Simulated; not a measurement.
# O on a Al(110) slab cut from the Fm-3m phase: a line through an energy map

How does the energy of O on a Al(110) slab cut from the Fm-3m phase (4 atoms of substrate and one adsorbate in a 1 × 1 cell) vary with position of O5 along the second surface vector, from above Al4, at position of O5 along the first surface vector, from above Al4 = 0.333?

Method: DFT PBE, scalar-relativistic, plane waves, PAW.

## 1. The starting structure

Symmetry: Pm, No. 6, monoclinic system. The conventional cell has a = 2.857 Å, b = 4.040 Å, c = 19.743 Å, α = 90.00°, β = 90.00°, γ = 90.00°. Al (site symmetry m) has 7 Al at 2.86 to 2.90 Å in its first shell of neighbours. Around Al (site symmetry m) lie 11 Al at 2.81 to 2.88 Å. Al (site symmetry m) has 11 Al at 2.81 to 2.90 Å in its first shell of neighbours. Al (site symmetry m) is surrounded by 1 O at 1.70 Å. Around O (site symmetry m) lie 1 Al at 1.70 Å.

Structure file:

```cif
data_structure
_symmetry_space_group_name_H-M 'Pm'
_symmetry_Int_Tables_number 6
_cell_length_a 2.8568
_cell_length_b 4.0401
_cell_length_c 19.7433
_cell_angle_alpha 90.000
_cell_angle_beta 90.000
_cell_angle_gamma 90.000
_cell_volume 227.87
loop_
_atom_site_label
_atom_site_type_symbol
_atom_site_symmetry_multiplicity
_atom_site_Wyckoff_symbol
_atom_site_fract_x
_atom_site_fract_y
_atom_site_fract_z
_atom_site_occupancy
Al1 Al 1 b 0.50000 0.50000 0.20260 1
Al2 Al 1 a 0.00000 0.00000 0.27495 1
Al3 Al 1 b 0.50000 0.50000 0.34955 1
Al4 Al 1 a 0.00000 0.00000 0.41752 1
O1 O 1 a 0.33333 0.00000 0.48869 1
```

This is the geometry of the first run shown, built on a cell relaxed beforehand with the same method.

## 2. The scan

Atoms count from 1 in the order of the input.

O is moved over the surface cell; relaxed at each place: the height of the adsorbate's atoms; substrate rigid; the origin of the map has the adsorbate above Al4.

First coordinate, position of O5 along the first surface vector, from above Al4: 6 values from 0.000 to 0.833, periodic. Second coordinate, position of O5 along the second surface vector, from above Al4: 10 values from 0.0 to 0.9, periodic.

Relaxed at each point: the height of the adsorbate's atoms; substrate rigid. Points are written as (first, second).

The two vectors of the plane (Å): (2.857, 0.000, 0.000); (0.000, 4.040, 0.000).

## 3. The run at (2/6, 0/10) of the map's two axes

Input file input.yaml:

```yaml
crystal:
  lattice:
    - [2.8567582918, 0.0, 0.0]
    - [0.0, 4.0400663207, 0.0]
    - [0.0, 0.0, 19.7432786975]
  atoms:
    - { symbol: Al, position: [0.5, 0.5, 0.2026005944] }
    - { symbol: Al, position: [0.0, 0.0, 0.2749482105] }
    - { symbol: Al, position: [0.5, 0.5, 0.3495466415] }
    - { symbol: Al, position: [0.0, 0.0, 0.417523291] }
    - { symbol: O, position: [0.3333333333, 0.0, 0.4886886157] }
basis:
  ecutwfc: 420
kpoints:
  mp_grid: { grid: [9, 7, 1] }
hamiltonian:
  xc: pbe
  pseudopotentials: { kind: paw, paw: { folder: soft_1 } }
scf:
  occupations: { method: gaussian, width: 0.1 }
output:
  forces: true
  eigenvalues: true
relax:
  adjacent_minimum: "off"
  f_tol: 0.025
  max_steps: 16
  constraints: [{ sites: [0, 1, 2, 3] }, { sites: [4], fix: xy }]
efield:
  axis: 3
  dipole_correction: true
  ramp_width: 0.04
```

The run is started by

```sh
> dft run input.yaml --threads 1 --pin off --max-ram 3072MiB --backend cpu --events-out ev --progress --plain --runs-dir out
```

The program printed, shortened:

```text
Warning: RAYON_NUM_THREADS=1 ignored (pool sized by the plan → 1); use --threads N
[...]
Pseudopotentials: kind: paw
Pseudopotential: Al, paw, valence charge 3, recommended cutoff 420 eV (normal), <dir>
Pseudopotential: O, paw, valence charge 6, recommended cutoff 420 eV (normal), <dir>
Functional definition: PBE
[...]
Crystal: 5 atoms, lattice volume = 227.867 Å³
Basis set: ecut = 420 eV, 4481 PW (Γ), exchange–correlation on 40×60×270 points (8 copies of the dense FFT grid, shifted against one another)
Bands: 14, of which v1, the nominal top of the filled ones, is band 9 counted from 1 (8 counted from 0)
Symmetry: 2 space group operations
Space group: Pm (ITA 6), of the structure as read, at distance tolerance 6.1e-5 Å
k-points: 20 of 63 (time reversal used)
[...]
SCF iter   1: F=—  HF=-2719.179903 eV  |F-HF|=—  |Δ(HF+E_count)|=         —  Δρ=6.34e-2  dr2=2.42e1  ethr=3.10e-3  p=0.000 e·Å  D=3.83e-7 V/Å  ΔV_dip=-0.00 eV  dr2_dipole=8.38e0  V_vac-E_F(+/−)=7.00/7.00 eV  ⟨swp⟩=8.6  Hψ=2251  notcnv=0
[...]
relax step   1: F+E_penalty+E_count = -2715.45372595 eV  Δ(F+E_penalty+E_count) = +0.000e0 eV  max|allowed force component| = 2.464e0 eV/Å  Δτ_max = 0.0000 Å  (9 SCF iters, dr2 threshold 1.56e-5 eV, accepted)
[...]
relax step   4: F+E_penalty+E_count = -2715.60338309 eV  Δ(F+E_penalty+E_count) = -1.406e-3 eV  max|allowed force component| = 4.721e-3 eV/Å  Δτ_max = 0.0100 Å  (5 SCF iters, dr2 threshold 4.82e-6 eV, accepted)
[...]
relax step   5: F+E_penalty+E_count = -2715.60338308 eV  Δ(F+E_penalty+E_count) = +1.137e-8 eV  max|allowed force component| = 4.811e-3 eV/Å  Δτ_max = 0.0000 Å  (2 SCF iters, accepted)
SCF converged after 2 iterations
Free energy (F): -2715.603383 eV
[...]
E sigma→0 (E₀):  -2715.599991 eV
Entropy (-TS):   -0.006784 eV (-1.357 meV/atom)
Fermi energy:    -1.966010 eV
Dipole field:    D = -0.232198 V/Å  (p = -0.292400 e·Å, saw-weighted, corrected)
Work function:   Φ+ = 8.6741 eV   Φ− = 4.0897 eV
Levels:          The Fermi level and band energies are counted from a zero that moves with the ramp; work functions are not
[...]
--- Forces (eV/Å), atoms counted from 1 ---
  atom   1  Al    -0.00794220     0.00000000     0.33998691
  atom   2  Al     0.00147421     0.00000000    -0.14952798
  atom   3  Al    -0.04263432     0.00000000    -0.39795638
  atom   4  Al    -3.91698107     0.00000000     0.20263646
  atom   5  O      3.96607981     0.00000000     0.00481141
[...]
--- Band table (eV; the first three rows and the last of 20) ---
  k-point 0: bands = ["-18.8226", "-11.9833", "-9.2932", "-5.7675", "-4.2294", "-3.7317", "-3.3057", "-2.6687", "-2.2888", "-1.3187", "-1.0514", "0.7614", "2.0017", "2.7494"]
[...]
--- Relaxed structure (5 steps of the walk, 5 accepted, 0 SCFs on fresh bases) ---
  F+E_penalty+E_count = -2715.60338308 eV   max|allowed force component| = 4.811e-3 eV/Å
  atoms:
    - { symbol: Al, position: [0.5, 0.5, 0.2026005944] }
    - { symbol: Al, position: [0.0, 0.0, 0.2749482105] }
    - { symbol: Al, position: [0.5, 0.5, 0.3495466415] }
    - { symbol: Al, position: [0.0, 0.0, 0.4175232910000001] }
    - { symbol: O, position: [0.3333333333, 0.0, 0.48296028464165996] }
```

It took 32 s on 1 thread of Arm Neoverse V2, shared host; peak memory 0.38 GiB.

The steps of the relaxation:

```
step  E - E(step 1) (eV/cell)  largest force component (eV/Å)
   1                   0.0000                          2.4645
   2                  -0.1071                          1.4113
   3                  -0.1483                          0.2778
   4                  -0.1497                          0.0047
   5                  -0.1497                          0.0048
```

Step 1 is the start.

A dipole layer in the vacuum cancels the field that periodic copies would set up if the slab's two faces differ.

Atoms 1, 2, 3, 4 (counted from 1; the input counts from 0) are held at their places.

This gives work function 8.67 eV (top face), 4.09 eV (bottom face); dipole along +c -0.292 e·Å per cell.

## 4. The run at (2/6, 1/10) of the map's two axes

input.yaml, as its differences from that of step 3:

```diff
@@ -10,3 +10,3 @@
     - { symbol: Al, position: [0.0, 0.0, 0.417523291] }
-    - { symbol: O, position: [0.3333333333, 0.0, 0.4886886157] }
+    - { symbol: O, position: [0.3333333333, 0.1, 0.4799212757] }
 basis:
```

The run is started by

```sh
> dft run input.yaml --threads 1 --pin off --max-ram 3072MiB --backend cpu --events-out ev --progress --plain --runs-dir out
```

The program printed, shortened:

```text
[...]
relax step   3: F+E_penalty+E_count = -2715.67888597 eV  Δ(F+E_penalty+E_count) = -7.319e-5 eV  max|allowed force component| = 6.770e-4 eV/Å  Δτ_max = 0.0024 Å  (4 SCF iters, accepted)
SCF converged after 4 iterations
Free energy (F): -2715.678886 eV
[...]
E sigma→0 (E₀):  -2715.675606 eV
Entropy (-TS):   -0.006559 eV (-1.312 meV/atom)
Fermi energy:    -1.782853 eV
Dipole field:    D = -0.216992 V/Å  (p = -0.273253 e·Å, saw-weighted, corrected)
Work function:   Φ+ = 8.3169 eV   Φ− = 4.0328 eV
Levels:          The Fermi level and band energies are counted from a zero that moves with the ramp; work functions are not
[...]
--- Forces (eV/Å), atoms counted from 1 ---
  atom   1  Al    -0.01034127     0.04808543     0.35201881
  atom   2  Al     0.00231569     0.09939445    -0.13595285
  atom   3  Al    -0.06685517    -0.05979485    -0.29963981
  atom   4  Al    -3.87925433    -0.46873811     0.08410214
  atom   5  O      3.95415763     0.38100558    -0.00067698
[...]
--- Band table (eV; the first three rows and the last of 32) ---
  k-point 0: bands = ["-18.8521", "-11.8362", "-9.1494", "-5.6483", "-4.1881", "-3.7559", "-3.2056", "-2.6747", "-2.1388", "-1.3812", "-0.7217", "0.9056", "2.0101", "2.7954"]
[...]
--- Relaxed structure (3 steps of the walk, 3 accepted, 0 SCFs on fresh bases) ---
  F+E_penalty+E_count = -2715.67888597 eV   max|allowed force component| = 6.770e-4 eV/Å
  atoms:
    - { symbol: Al, position: [0.5, 0.5, 0.2026005944] }
    - { symbol: Al, position: [0.0, 0.0, 0.2749482105] }
    - { symbol: Al, position: [0.5, 0.5, 0.3495466415] }
    - { symbol: Al, position: [0.0, 0.0, 0.4175232910000001] }
    - { symbol: O, position: [0.3333333333, 0.1, 0.47968813385245607] }
```

Run time: 30 s. Hardware: 1 thread of Arm Neoverse V2, shared host; peak memory 0.41 GiB.

The relaxation lowered the energy by 0.000 eV over 3 steps; the largest move was 0.00 Å.

This gives work function 8.32 eV (top face), 4.03 eV (bottom face); dipole along +c -0.273 e·Å per cell.

## 5. Grid point (2/6, 2/10) of the map's two axes

input.yaml, as its differences from that of step 4:

```diff
@@ -10,3 +10,3 @@
     - { symbol: Al, position: [0.0, 0.0, 0.417523291] }
-    - { symbol: O, position: [0.3333333333, 0.1, 0.4799212757] }
+    - { symbol: O, position: [0.3333333333, 0.2, 0.4754782388] }
 basis:
```

The run is started by

```sh
> dft run input.yaml --threads 1 --pin off --max-ram 3072MiB --backend cpu --events-out ev --progress --plain --runs-dir out
```

The program printed, shortened:

```text
[...]
relax step   5: F+E_penalty+E_count = -2715.92551499 eV  Δ(F+E_penalty+E_count) = -1.650e-9 eV  max|allowed force component| = 7.260e-4 eV/Å  Δτ_max = 0.0000 Å  (2 SCF iters, accepted)
SCF converged after 2 iterations
Free energy (F): -2715.925515 eV
[...]
E sigma→0 (E₀):  -2715.922795 eV
Entropy (-TS):   -0.005440 eV (-1.088 meV/atom)
Fermi energy:    -1.289469 eV
Dipole field:    D = -0.158925 V/Å  (p = -0.200130 e·Å, saw-weighted, corrected)
Work function:   Φ+ = 7.1141 eV   Φ− = 3.9763 eV
Levels:          The Fermi level and band energies are counted from a zero that moves with the ramp; work functions are not
[...]
--- Forces (eV/Å), atoms counted from 1 ---
  atom   1  Al    -0.01597886     0.10586780     0.33425523
  atom   2  Al    -0.00188394     0.19767670    -0.13928202
  atom   3  Al    -0.16611529    -0.11288533     0.11215874
  atom   4  Al    -3.66891299    -1.07087152    -0.30782822
  atom   5  O      3.85291274     0.88024041     0.00072596
[...]
--- Band table (eV; the first three rows and the last of 32) ---
  k-point 0: bands = ["-19.0537", "-11.3906", "-8.7051", "-5.2973", "-4.3866", "-3.8281", "-2.9337", "-2.7161", "-1.6712", "-1.3217", "0.0256", "1.3642", "2.0345", "3.1016"]
[...]
--- Relaxed structure (5 steps of the walk, 5 accepted, 0 SCFs on fresh bases) ---
  F+E_penalty+E_count = -2715.92551499 eV   max|allowed force component| = 7.260e-4 eV/Å
  atoms:
    - { symbol: Al, position: [0.5, 0.5, 0.2026005944] }
    - { symbol: Al, position: [0.0, 0.0, 0.2749482105] }
    - { symbol: Al, position: [0.5, 0.5, 0.3495466415] }
    - { symbol: Al, position: [0.0, 0.0, 0.4175232910000001] }
    - { symbol: O, position: [0.3333333333, 0.2, 0.468823041075542] }
```

Wall time 49 s (1 thread of Arm Neoverse V2, shared host); peak memory 0.42 GiB.

Over 5 steps the energy fell by 0.139 eV, and no atom moved more than 0.13 Å.

From the log: work function 7.11 eV (top face), 3.98 eV (bottom face); dipole along +c -0.200 e·Å per cell.

## 6. Changed: structure, spin_polarized true, ecutwfc left out

Input file input.yaml:

```yaml
crystal:
  lattice:
    - [2.8567582918, 0.0, 0.0]
    - [0.0, 4.0400663207, 0.0]
    - [0.0, 0.0, 19.7432786975]
  atoms:
    - { symbol: Al, position: [0.5, 0.5, 0.2026005944], spin: 2.0 }
    - { symbol: Al, position: [0.0, 0.0, 0.2749482105], spin: 2.0 }
    - { symbol: Al, position: [0.5, 0.5, 0.3495466415], spin: 3.0 }
    - { symbol: Al, position: [0.0, 0.0, 0.417523291], spin: 1.0 }
    - { symbol: O, position: [0.3333333333, 0.2, 0.4688230411], spin: 1.0 }
kpoints:
  mp_grid: { grid: [9, 7, 1] }
hamiltonian:
  xc: pbe
  pseudopotentials: { kind: paw, paw: { folder: soft_1 } }
scf:
  occupations: { method: gaussian, width: 0.1 }
output:
  forces: true
  eigenvalues: true
efield:
  axis: 3
  dipole_correction: true
  ramp_width: 0.04
magnetization:
  spin_polarized: true
```

The run is started by

```sh
> dft run input.yaml --threads 1 --pin off --max-ram 3072MiB --backend cpu --events-out ev --progress --plain --runs-dir out
```

The program printed, shortened:

```text
Warning: RAYON_NUM_THREADS=1 ignored (pool sized by the plan → 1); use --threads N
[...]
Pseudopotentials: kind: paw
Pseudopotential: Al, paw, valence charge 3, recommended cutoff 420 eV (normal), <dir>
Pseudopotential: O, paw, valence charge 6, recommended cutoff 420 eV (normal), <dir>
Functional definition: PBE
[...]
Crystal: 5 atoms, lattice volume = 227.867 Å³
Basis set: ecut = 420 eV, 4481 PW (Γ), exchange–correlation on 40×60×270 points (8 copies of the dense FFT grid, shifted against one another)
Bands: 19, of which v1, the nominal top of the filled ones, is band 9 counted from 1 (8 counted from 0)
Symmetry: 1 space group operations
k-points: 32 of 63 (time reversal used)
[...]
Starting moments: Σ|m| = 9 μB on 5 of 5 sites
[...]
SCF iter   1: F=—  HF=-2715.138470 eV  |F-HF|=—  |Δ(HF+E_count)|=         —  Δρ=5.55e-2 (↑3.05e-2 ↓5.55e-2)  dr2=1.95e1  dr2_m=2.07e0  M=1.846 μB ∫|m|=1.890 μB  β_m=0.30  ethr=3.10e-3  p=-0.000 e·Å  D=-3.77e-7 V/Å  ΔV_dip=0.00 eV  dr2_dipole=4.96e0  V_vac-E_F(+/−)=6.61/6.61 eV  ⟨swp⟩=10.9 [...]
WARN: the starting moments were not kept: the SCF closed with an absolute magnetisation of 9.5e-6 μB, where they sum to 9 μB in size (5 sites). That is at most 0.1 of that sum. Measured as dr2_m measures the in/out step, that magnetisation stands 5.4e-12 eV from none, at or under the [...]
Free energy (F): -2715.925515 eV
[...]
E sigma→0 (E₀):  -2715.922795 eV
Entropy (-TS):   -0.005440 eV (-1.088 meV/atom)
Fermi energy:    -1.279008 eV
Dipole field:    D = -0.158921 V/Å  (p = -0.200125 e·Å, saw-weighted, corrected)
Work function:   Φ+ = 7.1141 eV   Φ− = 3.9764 eV
Levels:          The Fermi level and band energies are counted from a zero that moves with the ramp; work functions are not
[...]
--- Forces (eV/Å), atoms counted from 1 ---
  atom   1  Al    -0.01598042     0.10586990     0.33424691
  atom   2  Al    -0.00188279     0.19767825    -0.13928364
  atom   3  Al    -0.16611638    -0.11287783     0.11219319
  atom   4  Al    -3.66895040    -1.07092327    -0.30789272
  atom   5  O      3.85292869     0.88025499     0.00074440
[...]
--- Band table (eV; the first three rows and the last of 64) ---
  k-point 0 ↑: bands = ["-19.0433", "-11.3802", "-8.6946", "-5.2868", "-4.3761", "-3.8176", "-2.9233", "-2.7056", "-1.6607", "-1.3113", "0.0361", "1.3746", "2.0443", "3.1056", "3.8895", "4.6270", "5.1708", "5.3703", "5.9600"]
[...]
```

Run time: 39 s. Hardware: 1 thread of Arm Neoverse V2, shared host; peak memory 0.52 GiB.

| run | ending | energy change | gap (eV) | force (eV/Å) | cycles | time |
| --- | --- | --- | --- | --- | --- | --- |
| step 5 | converged | 0 | 0.00 | 3.95 | - | 49 s |
| variant | converged | 0.0 meV/atom | 0.00 | 3.95 | 17 | 39 s |


## 7. The run at (2/6, 3/10) of the map's two axes

input.yaml, as its differences from that of step 5:

```diff
@@ -10,3 +10,3 @@
     - { symbol: Al, position: [0.0, 0.0, 0.417523291] }
-    - { symbol: O, position: [0.3333333333, 0.2, 0.4754782388] }
+    - { symbol: O, position: [0.3333333333, 0.3, 0.4516019905] }
 basis:
@@ -23,2 +23,6 @@
   eigenvalues: true
+  write_density: true
+  write_potential: true
+  elf: true
+  volumetric_format: npy
 relax:
```

The run is started by

```sh
> dft run input.yaml --threads 1 --pin off --max-ram 3072MiB --backend cpu --events-out ev --progress --plain --runs-dir out
```

The program printed, shortened:

```text
Warning: RAYON_NUM_THREADS=1 ignored (pool sized by the plan → 1); use --threads N
[...]
Pseudopotentials: kind: paw
Pseudopotential: Al, paw, valence charge 3, recommended cutoff 420 eV (normal), <dir>
Pseudopotential: O, paw, valence charge 6, recommended cutoff 420 eV (normal), <dir>
Functional definition: PBE
[...]
Crystal: 5 atoms, lattice volume = 227.867 Å³
Basis set: ecut = 420 eV, 4481 PW (Γ), exchange–correlation on 40×60×270 points (8 copies of the dense FFT grid, shifted against one another)
Bands: 14, of which v1, the nominal top of the filled ones, is band 9 counted from 1 (8 counted from 0)
Symmetry: 1 space group operations
Space group: P1 (ITA 1), of the structure as read, at distance tolerance 6.1e-5 Å
k-points: 32 of 63 (time reversal used)
[...]
SCF iter   1: F=—  HF=-2719.254908 eV  |F-HF|=—  |Δ(HF+E_count)|=         —  Δρ=5.91e-2  dr2=1.51e1  ethr=3.10e-3  p=0.000 e·Å  D=5.72e-7 V/Å  ΔV_dip=-0.00 eV  dr2_dipole=2.48e0  V_vac-E_F(+/−)=6.65/6.65 eV  ⟨swp⟩=8.8  Hψ=3617  notcnv=0
[...]
WARN: The input density's exchange-correlation potential varies sharply where the density is thin. Do not read a vacuum level from v_tot or v_xc, or from such a field of the output density. On a cell that repeats whose density bears no net charge and no dipole along the vacuum's axis use [...]
Work function:   Φ+ = 4.5994 eV   Φ− = 4.1132 eV
Levels:          The Fermi level and band energies are counted from a zero that moves with the ramp; work functions are not
[...]
--- Forces (eV/Å), atoms counted from 1 ---
  atom   1  Al    -0.00229337     0.12425149     0.15800807
  atom   2  Al    -0.05728200     0.21030195    -0.17633110
  atom   3  Al    -0.42432465    -0.06071861     0.83308313
  atom   4  Al    -2.70821558    -1.78454250    -0.81147587
  atom   5  O      3.19213488     1.51069607    -0.00319924
[...]
--- Band table (eV; the first three rows and the last of 32) ---
  k-point 0: bands = ["-19.7201", "-10.3992", "-7.7130", "-5.5687", "-4.7725", "-3.9146", "-3.3034", "-1.8647", "-0.7962", "-0.5846", "1.1196", "2.5051", "2.6169", "3.6955"]
[...]
--- Relaxed structure (4 steps of the walk, 4 accepted, 0 SCFs on fresh bases) ---
  F+E_penalty+E_count = -2716.41878861 eV   max|allowed force component| = 3.199e-3 eV/Å
  atoms:
    - { symbol: Al, position: [0.5, 0.5, 0.2026005944] }
    - { symbol: Al, position: [0.0, 0.0, 0.2749482105] }
    - { symbol: Al, position: [0.5, 0.5, 0.3495466415] }
    - { symbol: Al, position: [0.0, 0.0, 0.4175232910000001] }
    - { symbol: O, position: [0.3333333333, 0.3, 0.44508550805696556] }
```

It took 45 s on 1 thread of Arm Neoverse V2, shared host; peak memory 0.42 GiB.

Relaxation path:

| step | energy from step 1 (eV/cell) | largest force component (eV/Å) |
| --- | --- | --- |
| 1 | 0.0000 | 0.9003 |
| 2 | -0.0347 | 0.5535 |
| 3 | -0.0567 | 0.0486 |
| 4 | -0.0569 | 0.0032 |

Step 1 is the start.

This gives work function 4.60 eV (top face), 4.11 eV (bottom face); dipole along +c -0.031 e·Å per cell.

Density in a lattice plane of the grid's cell (edges 2.86 and 19.74 Å, at 0.000 of the third edge), which holds Al.

Ten even steps from '0' (0.00 e/Å³) to '9' (0.24 e/Å³):
```
000000
000000
000000
000000
000000
000000
000000
000000
000000
111100
489754
358785
975568
468776
468786
333333
000000
000000
000000
000000
```
Columns run along the first of these edges and rows up along the second, over one cell in 6 and 20 even steps from the bottom left corner. Atoms in the plane (fractional): Al at (0.00, 0.27), Al at (0.00, 0.42).

ELF in the same plane.

Ten even steps from ' ' (0.00) to '@' (0.65):
```
            
            
            
            
            
            
            
            
            
..::::......
..==**++**--
  ..==++##::
@@%%++==++%%
..==##**##--
..==@@%%@@==
++++====++++
    ......  
            
            
            
```
Columns run along the first of these edges and rows up along the second, over one cell in 6 and 20 even steps from the bottom left corner. Atoms in the plane (fractional): Al at (0.00, 0.27), Al at (0.00, 0.42).

Both are smooth fields of the valence electrons: close to the nuclei they are not physical.

Maxima of ELF outside the ion cores: 0.88 beside Al, off the lines to its neighbours, 1.1 Å from Al; 0.87 on the Al–Al line, 1.2 Å from Al; 0.87 beside O, off the lines to its neighbours, 0.6 Å from O.

(Continued in part 2 of 2.)
